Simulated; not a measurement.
# LaOsN3 (Pmma): the equilibrium volume

At what volume is LaOsN3 (Pmma) free of pressure?

Method: DFT PBEsol, scalar-relativistic, plane waves, PAW.

### 1 The system as given

The structure is orthorhombic, space group Pmma (No. 51). Conventional cell: a = 5.689 Å, b = 3.692 Å, c = 6.733 Å, α = 90.00°, β = 90.00°, γ = 90.00°. La (site symmetry mm2) is surrounded by 8 N at 2.69 to 2.73 Å. N (site symmetry m) is surrounded by 1 N at 1.28 Å and 1 Os at 1.99 Å. N (site symmetry 2/m) has 2 Os at 1.93 Å and 4 La at 2.73 Å in its first shell of neighbours. Around Os (site symmetry mm2) lie 4 N at 1.93 to 1.99 Å.

As a file:

```
La N Os
1.0
     5.68900    0.00000    0.00000
     0.00000    3.69169    0.00000
     0.00000    0.00000    6.73334
La N Os
2 6 2
Direct
  0.75000 0.50000 0.71176
  0.25000 0.50000 0.28824
  0.00704 0.00000 0.90519
  0.50000 0.00000 0.50000
  0.49296 0.00000 0.90519
  0.99296 0.00000 0.09481
  0.00000 0.00000 0.50000
  0.50704 0.00000 0.09481
  0.75000 0.00000 0.30682
  0.25000 0.00000 0.69318
```

Starting moments: Os 2.00 μB.

### 2 The first run (PBEsol, 4×6×4 mesh)

input.yaml

```yaml
crystal:
  lattice:
    - [5.68899925, 0.0, 0.0]
    - [0.0, 3.69169264, 0.0]
    - [0.0, 0.0, 6.73334401]
  atoms:
    - { symbol: La, position: [0.75, 0.5, 0.71175603] }
    - { symbol: La, position: [0.25, 0.5, 0.28824397] }
    - { symbol: "N", position: [0.00704227, 0.0, 0.90519303] }
    - { symbol: "N", position: [0.5, 0.0, 0.5] }
    - { symbol: "N", position: [0.49295773, 0.0, 0.90519303] }
    - { symbol: "N", position: [0.99295773, 0.0, 0.09480697] }
    - { symbol: "N", position: [0.0, 0.0, 0.5] }
    - { symbol: "N", position: [0.50704227, 0.0, 0.09480697] }
    - { symbol: Os, position: [0.75, 0.0, 0.30682433], spin: 2.0 }
    - { symbol: Os, position: [0.25, 0.0, 0.69317567], spin: 2.0 }
basis:
  ecutwfc: 420
kpoints:
  mp_grid: { grid: [4, 6, 4] }
hamiltonian:
  xc: pbesol
scf:
  occupations: { method: gaussian, width: 0.1 }
  lower_state_search: "off"
output:
  forces: true
  stress: true
  eigenvalues: true
  populations: true
magnetization:
  spin_polarized: true
```

Launch:

```bash
$ dft run input.yaml --threads 8 --pin off --max-ram 14336MiB --backend cpu --events-out ev --progress --plain --runs-dir out
```

Log:

```text
Warning: RAYON_NUM_THREADS=8 ignored (pool sized by the plan → 8); use --threads N
La: projections on atomic orbitals take those of the free atom [Kr 4d10] 4f0 5s2 5p6 5d1 6s2, of charge +0.00 (hamiltonian.pseudopotentials.projection_atoms); the dataset's partial waves leave at most 1.9e-5 of an orbital's norm unspanned inside its sphere
Engine: dft, aarch64-unknown-linux-gnu
Pseudopotentials: kind: paw
Pseudopotential: La, paw, valence charge 11, recommended cutoff 420 eV (normal), La.paw
Pseudopotential: N, paw, valence charge 5, recommended cutoff 420 eV (normal), N.paw
Pseudopotential: Os, paw, valence charge 16, recommended cutoff 420 eV (normal), Os.paw
Functional definition: PBEsol
  exchange = pbesol_x
  correlation = pbesol_c
Crystal: 10 atoms, lattice volume = 141.414 Å³
Basis set: ecut = 420 eV, 2769 PW (Γ), exchange–correlation on 80×50×96 points (8 copies of the dense FFT grid, shifted against one another)
Bands: 54, of which v1, the nominal top of the filled ones, is band 42 counted from 1 (41 counted from 0)
Symmetry: 8 space group operations
Space group: Pmma (ITA 51), of the structure as read, at distance tolerance 5.2e-5 Å
Magnetic group: BNS 51.289 (UNI 387), of the structure as read, at distance tolerance 5.2e-5 Å
k-points: 36 of 96
Non-local potential: La, projectors of the file, l = 0: 3, l = 1: 2, l = 2: 2, l = 3: 3
Non-local potential: N, projectors of the file, l = 0: 2, l = 1: 2, l = 2: 1
Non-local potential: Os, projectors of the file, l = 0: 3, l = 1: 2, l = 2: 2, l = 3: 1
PAW form: soft (Blöchl's): semilocal exchange-correlation on the pseudo side does not see the compensation charge
PAW frozen core: La, regenerated for the run's functional, and the local potential with it (the file was generated under x = pbe(κ = 0.804, μ = 0.2195149727645171), c = pbe(β = 0.06672455060314922))
PAW frozen core: N, regenerated for the run's functional, and the local potential with it (the file was generated under x = pbe(κ = 0.804, μ = 0.2195149727645171), c = pbe(β = 0.06672455060314922))
PAW frozen core: Os, regenerated for the run's functional, and the local potential with it (the file was generated under x = pbe(κ = 0.804, μ = 0.2195149727645171), c = pbe(β = 0.06672455060314922))
PAW one-centre angular grid: La, 590 points (default); XC on 64 Gauss nodes
PAW one-centre angular grid: N, 110 points (default); XC on 64 Gauss nodes
PAW one-centre angular grid: Os, 590 points (default); XC on 64 Gauss nodes
Initial density: superposition of atomic densities (chi_scale 0.1, normalization cell, long waves kept (reshape's long-wave potential 0.14 eV rms))
Starting moments: Σ|m| = 4 μB on 2 of 10 sites
Initial wavefunctions: pseudopotential atomic-orbital guess
Functional: x = pbesol(κ = 0.804, μ = 0.12345679012345678), c = pbesol(β = 0.046)
SCF iter   1: F=—  HF=-37111.541132 eV  |F-HF|=—  |Δ(HF+E_count)|=         —  Δρ=1.41e-1 (↑1.41e-1 ↓1.12e-1)  dr2=1.78e2  dr2_m=2.45e0  M=0.803 μB ∫|m|=1.344 μB  β_m=0.30  ethr=3.10e-3  ⟨swp⟩=4.4  Hψ=13373  notcnv=0
preconditioner: auto → Kerker (q_TF=auto, 2.501 Å⁻¹)  [metal: Δε(μ)=0.003 eV  Ē_g=8.872 eV  σ=0.100 eV  W_gap=0.02  n_scr=38 (ndim 8)  ℏωp=25.0 eV  f_vac=0.000  D(μ)=22.19/eV (n_scr^D=364)]
spin=Collinear: Kerker preconditioning applied to the charge; magnetization (m = ρ↑ − ρ↓) channel mixes plain (no charge-response kernel on spin).
SCF iter   2: F=—  HF=-37103.249480 eV  |F-HF|=—  |Δ(HF+E_count)|=    8.29e0  Δρ=5.11e-2 (↑4.20e-2 ↓5.11e-2)  dr2=1.61e1  dr2_m=1.24e0  M=0.748 μB ∫|m|=1.096 μB  β_m=0.30  ethr=3.10e-3  ⟨swp⟩=10.6  Hψ=16636  notcnv=0  defer=43
SCF iter   3: F=—  HF=-37102.083827 eV  |F-HF|=—  |Δ(HF+E_count)|=    1.17e0  Δρ=3.52e-2 (↑3.25e-2 ↓3.52e-2)  dr2=7.17e0  dr2_m=7.23e-1  M=0.580 μB ∫|m|=0.871 μB  β_m=0.30  ethr=3.10e-3  ⟨swp⟩=3.6  Hψ=6297  notcnv=0  defer=424
SCF iter   4: F=—  HF=-37100.894647 eV  |F-HF|=—  |Δ(HF+E_count)|=    1.19e0  Δρ=2.23e-2 (↑2.23e-2 ↓2.01e-2)  dr2=1.93e0  dr2_m=4.19e-1  M=0.421 μB ∫|m|=0.736 μB  β_m=0.30  ethr=3.10e-3  ⟨swp⟩=5.1  Hψ=8226  notcnv=0  defer=448
SCF iter   5: F=—  HF=-37100.547593 eV  |F-HF|=—  |Δ(HF+E_count)|=   3.47e-1  Δρ=1.69e-2 (↑1.69e-2 ↓1.60e-2)  dr2=7.90e-1  dr2_m=2.39e-1  M=0.339 μB ∫|m|=0.632 μB  β_m=0.30  ethr=2.30e-3  ⟨swp⟩=5.8  Hψ=8136  notcnv=0  defer=469
SCF iter   6: F=—  HF=-37100.452635 eV  |F-HF|=—  |Δ(HF+E_count)|=   9.50e-2  Δρ=1.14e-2 (↑1.12e-2 ↓1.14e-2)  dr2=1.45e-1  dr2_m=1.41e-1  M=0.270 μB ∫|m|=0.530 μB  β_m=0.30  ethr=9.40e-4  ⟨swp⟩=6.0  Hψ=7935  notcnv=0  defer=475
Mixer restart at iter 6: flushing history
spin-set hold released at iteration 6 (site moments contracting): the magnetisation degrees of freedom join the quasi-Newton model from the next iteration; the mixer history was flushed
SCF iter   7: F=—  HF=-37100.463977 eV  |F-HF|=—  |Δ(HF+E_count)|=   1.13e-2  Δρ=8.89e-3 (↑8.22e-3 ↓8.89e-3)  dr2=8.97e-2  dr2_m=8.47e-2  M=0.218 μB ∫|m|=0.443 μB  β_m=0.65  ethr=1.73e-4  ⟨swp⟩=1.5  Hψ=4017  notcnv=0  defer=464
SCF iter   8: F=—  HF=-37100.497469 eV  |F-HF|=—  |Δ(HF+E_count)|=   3.35e-2  Δρ=3.07e-3 (↑3.07e-3 ↓1.27e-3)  dr2=3.82e-2  dr2_m=3.04e-3  M=0.070 μB ∫|m|=0.169 μB  β_m=0.65  ethr=1.07e-4  ⟨swp⟩=2.7  Hψ=5554  notcnv=0  defer=465
SCF iter   9: F=—  HF=-37100.497667 eV  |F-HF|=—  |Δ(HF+E_count)|=   1.98e-4  Δρ=1.30e-3 (↑7.84e-4 ↓1.30e-3)  dr2=2.01e-2  dr2_m=5.42e-4  M=0.027 μB ∫|m|=0.084 μB  β_m=0.78  ethr=4.55e-5  ⟨swp⟩=2.2  Hψ=5089  notcnv=0  defer=464
SCF iter  10: F=—  HF=-37100.497881 eV  |F-HF|=—  |Δ(HF+E_count)|=   2.14e-4  Δρ=7.66e-4 (↑7.66e-4 ↓5.81e-4)  dr2=3.91e-3  dr2_m=9.32e-5  M=0.009 μB ∫|m|=0.031 μB  β_m=0.85  ethr=2.39e-5  ⟨swp⟩=1.8  Hψ=3948  notcnv=0  defer=464
SCF iter  11: F=—  HF=-37100.497863 eV  |F-HF|=—  |Δ(HF+E_count)|=   1.75e-5  Δρ=3.10e-4 (↑3.01e-4 ↓3.10e-4)  dr2=1.40e-3  dr2_m=2.31e-5  M=-0.004 μB ∫|m|=0.007 μB  β_m=0.82  ethr=4.65e-6  ⟨swp⟩=2.0  Hψ=5857  notcnv=0  defer=464
SCF iter  12: F=—  HF=-37100.497801 eV  |F-HF|=—  |Δ(HF+E_count)|=   6.27e-5  Δρ=1.12e-4 (↑1.12e-4 ↓1.05e-4)  dr2=2.18e-5  dr2_m=1.35e-5  M=-0.005 μB ∫|m|=0.013 μB  β_m=0.91  ethr=1.67e-6  ⟨swp⟩=2.1  Hψ=4550  notcnv=0  defer=462
SCF iter  13: F=—  HF=-37100.497805 eV  |F-HF|=—  |Δ(HF+E_count)|=   4.85e-6  Δρ=4.13e-5 (↑4.13e-5 ↓3.45e-5)  dr2=1.11e-6  dr2_m=1.71e-6  M=-0.002 μB ∫|m|=0.005 μB  β_m=0.96  ethr=2.59e-8  ⟨swp⟩=2.0  Hψ=6186  notcnv=0  defer=464
SCF iter  14: F=—  HF=-37100.497808 eV  |F-HF|=—  |Δ(HF+E_count)|=   2.82e-6  Δρ=1.22e-5 (↑1.22e-5 ↓9.64e-6)  dr2=3.17e-7  dr2_m=9.63e-8  M=-0.000 μB ∫|m|=0.001 μB  β_m=0.98  ethr=1.32e-9  ⟨swp⟩=2.9  Hψ=6566  notcnv=0  defer=464
iter 15 did not close the SCF: its close was put off for a magnetic moment that had not settled (scf_convergence_deferred on its scf_iter line)
SCF iter  15: F=-37100.497808 eV  HF=-37100.497808 eV  |F-HF|=6.27e-9  |Δ(HF+E_count)|=   1.14e-7  Δρ=3.13e-6 (↑3.13e-6 ↓2.79e-6)  dr2=1.64e-8  dr2_m=7.07e-9  M=-0.000 μB ∫|m|=0.000 μB  β_m=0.99  ethr=1.19e-10  ⟨swp⟩=16.7  Hψ=24517  notcnv=0
iter 16 did not close the SCF: its close was put off for a magnetic moment that had not settled (scf_convergence_deferred on its scf_iter line)
SCF iter  16: F=-37100.497808 eV  HF=-37100.497808 eV  |F-HF|=5.68e-10  |Δ(HF+E_count)|=   7.10e-9  Δρ=5.69e-7 (↑4.91e-7 ↓5.69e-7)  dr2=9.64e-10  dr2_m=2.07e-10  M=-0.000 μB ∫|m|=0.000 μB  β_m=0.99  ethr=1.95e-11  ⟨swp⟩=2.0  Hψ=12366  notcnv=0
SCF iter  17: F=-37100.497808 eV  HF=-37100.497808 eV  |F-HF|=7.28e-11  |Δ(HF+E_count)|=  1.53e-10  Δρ=1.39e-7 (↑1.39e-7 ↓1.04e-7)  dr2=8.92e-11  dr2_m=7.12e-12  M=-0.000 μB ∫|m|=0.000 μB  ethr=1.15e-12  ⟨swp⟩=1.0  Hψ=9794  notcnv=0
WARN: the starting moments were not kept: the SCF closed with an absolute magnetisation of 7.1e-6 μB, where they sum to 4 μB in size (2 sites). That is at most 0.1 of that sum. Measured as dr2_m measures the in/out step, that magnetisation stands 5.2e-12 eV from none, at or under the dr2_threshold of 1.0e-7 eV: it is no larger than a step whose dr2_m would equal this threshold. The system may hold no moment; this SCF shows only that its start led to no more than that. To try another start: raise the starting moments (crystal.atoms[].spin, magnetization.per_species, magnetization.initial_magnetization, or on a non-collinear deck that types none of these the spinor_matrix: blocks that start its atoms; where the total moment is fixed, keep their sum and leave initial_magnetization as it is; typed ones take the place of any that the run laid by itself, positive ones on a crystal's lanthanoids without a Hubbard term where scf.initial_density.shell_occupations: [] is typed) or, if the notice of its spin-set hold's release reads "site moments contracting" or "site moments show no strong build", lengthen the hold (scf.mixing.spin_hold: { on: { confirm: 4 } }). Each may lead to a state that holds a moment. A second SCF, from the converged charge density, with the starting moments and any scf.initial_density.shell_occupations laid on it anew, would have followed, and was not run: the deck does not ask for one (magnetization.retry_lost_moments is false, the default). To let it run, set magnetization.retry_lost_moments: true and run the deck again, where that key's refused combinations let it; where memory then withholds it, that run's warning says so.
SCF 1 converged in 17 iterations: F = -37100.497808 eV  dr2 = 8.92e-11
SCF converged after 17 iterations
Magnetization: -0.0000 μB (42.0000 up, 42.0000 down)
Absolute magnetization: 0.0000 μB (∫|ρ↑−ρ↓|, with the PAW one-centre terms)
Spin contamination: 0.0000 ħ² per cell (⟨S²⟩ above its minimum at these occupations)
Per-site moments (μB) at R_I (Å): [(1.1207400843128102e-7, 1.110074009640549), (1.1207400844275195e-7, 1.1100740096405493), (2.0313866181383864e-7, 0.5276897042384092), (-3.7259076935064243e-7, 0.7950302107178493), (2.031386617743776e-7, 0.5276897042384092), (2.0313866178913615e-7, 0.5276897042384092), (-3.725907693451316e-7, 0.7950302107178495), (2.03138661778983e-7, 0.5276897042384092), (-9.849769558873395e-7, 0.7950302107178493), (-9.849769559234695e-7, 0.7950302107178495)]
Free energy (F): -37100.497808 eV
Harris-Foulkes:  -37100.497808 eV  (|F-HF|=7.28e-11)
Internal energy: -37100.480274 eV  (E = F + TS)
E sigma→0 (E₀):  -37100.489041 eV
Entropy (-TS):   -0.017534 eV (-1.753 meV/atom)
Fermi energy:    13.617119 eV
--- Per-component energies (eV) ---
  E_band       = -449.377574
  E_kinetic    = 2281.251379
  E_local      = -5064.394035  (includes V_loc(G=0)·N_el)
  E_nonlocal   = 477.215775
  E_hartree    = 1918.355450
  E_xc         = -1156.932447
  E_vxc        = -1308.352052  (∫ρ·V_xc dr)
  E_paw        = -29154.431474  (= ΣΔE_a)
  E_vpaw       = -671.809612  (= ΣTr[D̂ρ^β])
  E_aug_tail   = 0.000438  (compensation charges beyond the density's cutoff)
  E_ewald      = -6402.548838
  E_core_change = 1.003478  (= ΣΔE_core)
  E_smearing   = -0.017534  (= −TS)
  E_closure    = 0.000000  (closes the sum)
  Σ components = -37100.497808   (vs F -37100.497808, Δ=0.00e0)
--- Forces (eV/Å), atoms counted from 1 ---
  atom   1  La     0.00000000    -0.00000000    -0.14190666
  atom   2  La    -0.00000000     0.00000000     0.14190666
  atom   3  N      0.13863645     0.00000000     0.06833435
  atom   4  N     -0.00000000    -0.00000000    -0.00000000
  atom   5  N     -0.13863645    -0.00000000     0.06833435
  atom   6  N     -0.13863645     0.00000000    -0.06833435
  atom   7  N      0.00000000    -0.00000000    -0.00000000
  atom   8  N      0.13863645     0.00000000    -0.06833435
  atom   9  Os     0.00000000    -0.00000000     0.04502818
  atom  10  Os    -0.00000000     0.00000000    -0.04502818
  max |Σ_I F_I| component: 6.94e-18 eV/Å
--- Stress (GPa, compression-positive) ---
       -7.041671      -0.000000       0.000000
       -0.000000      -4.669640      -0.000000
        0.000000      -0.000000      -7.922671
  P = ⅓ Tr σ = -6.5447 GPa (-65.447 kbar)
--- Band table (eV; the first three rows and the last of 72) ---
  k-point 0 ↑: bands = ["-73.0743", "-73.0742", "-32.8392", "-32.8315", "-32.7570", "-32.7505", "-32.0299", "-32.0281", "-18.8481", "-18.8014", "-7.5386", "-7.0896", "-3.5275", "-3.3110", "-2.7809", "-2.7439", "-2.3167", "-2.1976", "-0.9346", "-0.6065", "1.1882", "1.9918", "5.1278", "5.9333", "5.9788", "6.9810", "6.9979", "7.1218", "7.7461", "8.1749", "9.1828", "9.2530", "9.2886", "9.8558", "10.0142", "10.1959", "10.5240", "11.0521", "11.2074", "12.3270", "12.8859", "13.7901", "14.1587", "14.1905", "14.5858", "14.7737", "15.4910", "15.8182", "16.0263", "16.0307", "16.0533", "16.0839", "16.1160", "16.1252"]
  k-point 1 ↑: bands = ["-73.0743", "-73.0742", "-32.8391", "-32.8316", "-32.7568", "-32.7507", "-32.0298", "-32.0281", "-18.8449", "-18.8044", "-7.5441", "-7.0907", "-3.5548", "-3.3819", "-2.6375", "-2.6301", "-2.3055", "-2.2105", "-1.1956", "-0.7621", "1.6389", "2.2030", "5.0958", "5.3591", "5.4454", "7.0930", "7.2248", "7.4258", "7.4971", "8.6118", "8.7180", "8.9439", "9.0049", "10.0294", "10.1783", "10.5916", "11.1249", "11.2221", "11.5538", "12.2452", "13.0964", "13.4123", "13.6944", "14.0908", "14.8384", "15.1268", "15.3346", "15.8297", "15.9441", "15.9940", "16.0234", "16.0428", "16.0547", "16.1447"]
  k-point 2 ↑: bands = ["-73.0743", "-73.0742", "-32.8390", "-32.8317", "-32.7566", "-32.7509", "-32.0298", "-32.0281", "-18.8411", "-18.8079", "-7.5497", "-7.0918", "-3.5792", "-3.4343", "-2.5006", "-2.4907", "-2.2900", "-2.2278", "-1.4478", "-0.9201", "2.1825", "2.4294", "4.3224", "5.0679", "5.7119", "6.7832", "7.2309", "7.3700", "8.0524", "8.3458", "8.4626", "8.7285", "9.2060", "10.0994", "10.2067", "11.1736", "11.2080", "12.0200", "12.1616", "12.1984", "12.3822", "12.7198", "14.0328", "14.1434", "14.7581", "15.2263", "15.5779", "15.7217", "15.7624", "15.8175", "16.0276", "16.0285", "16.0292", "16.1187"]
  k-point 35 ↓: bands = ["-73.0740", "-73.0740", "-32.8344", "-32.8344", "-32.7523", "-32.7523", "-32.0438", "-32.0438", "-18.7249", "-18.7249", "-7.2783", "-7.2783", "-3.7905", "-3.7905", "-2.7836", "-2.7836", "-2.4143", "-2.4143", "-1.0678", "-1.0678", "1.6078", "1.6078", "5.8156", "5.8156", "6.3216", "6.3216", "6.3879", "6.3879", "7.9151", "7.9151", "8.8892", "8.8892", "9.2028", "9.2028", "10.2049", "10.2049", "11.9786", "11.9786", "13.4216", "13.4216", "13.5227", "13.5227", "13.8912", "13.8912", "14.5964", "14.5964", "15.7989", "15.7989", "15.8279", "15.8279", "16.0725", "16.0725", "16.1336", "16.1336"]
--- Löwdin populations: 10 sites ---
  site symbol       q [e]    m [muB]
     0     La     10.4650     0.0000
     1     La     10.4650     0.0000
     2      N      5.2979     0.0000
     3      N      5.6185    -0.0000
     4      N      5.2979     0.0000
     5      N      5.2979     0.0000
     6      N      5.6185    -0.0000
     7      N      5.2979     0.0000
     8     Os     15.1357    -0.0000
     9     Os     15.1357    -0.0000
  spilling = 0.004407 (of n_electrons = 84.000000)
```

Wall time 11 s (8 threads of Arm Neoverse V2, shared host); peak memory 0.93 GiB.

This gives: volume 14.141 Å³/atom, pressure -6.54 GPa, no gap, no moment left.

[end of part 1 of 2]
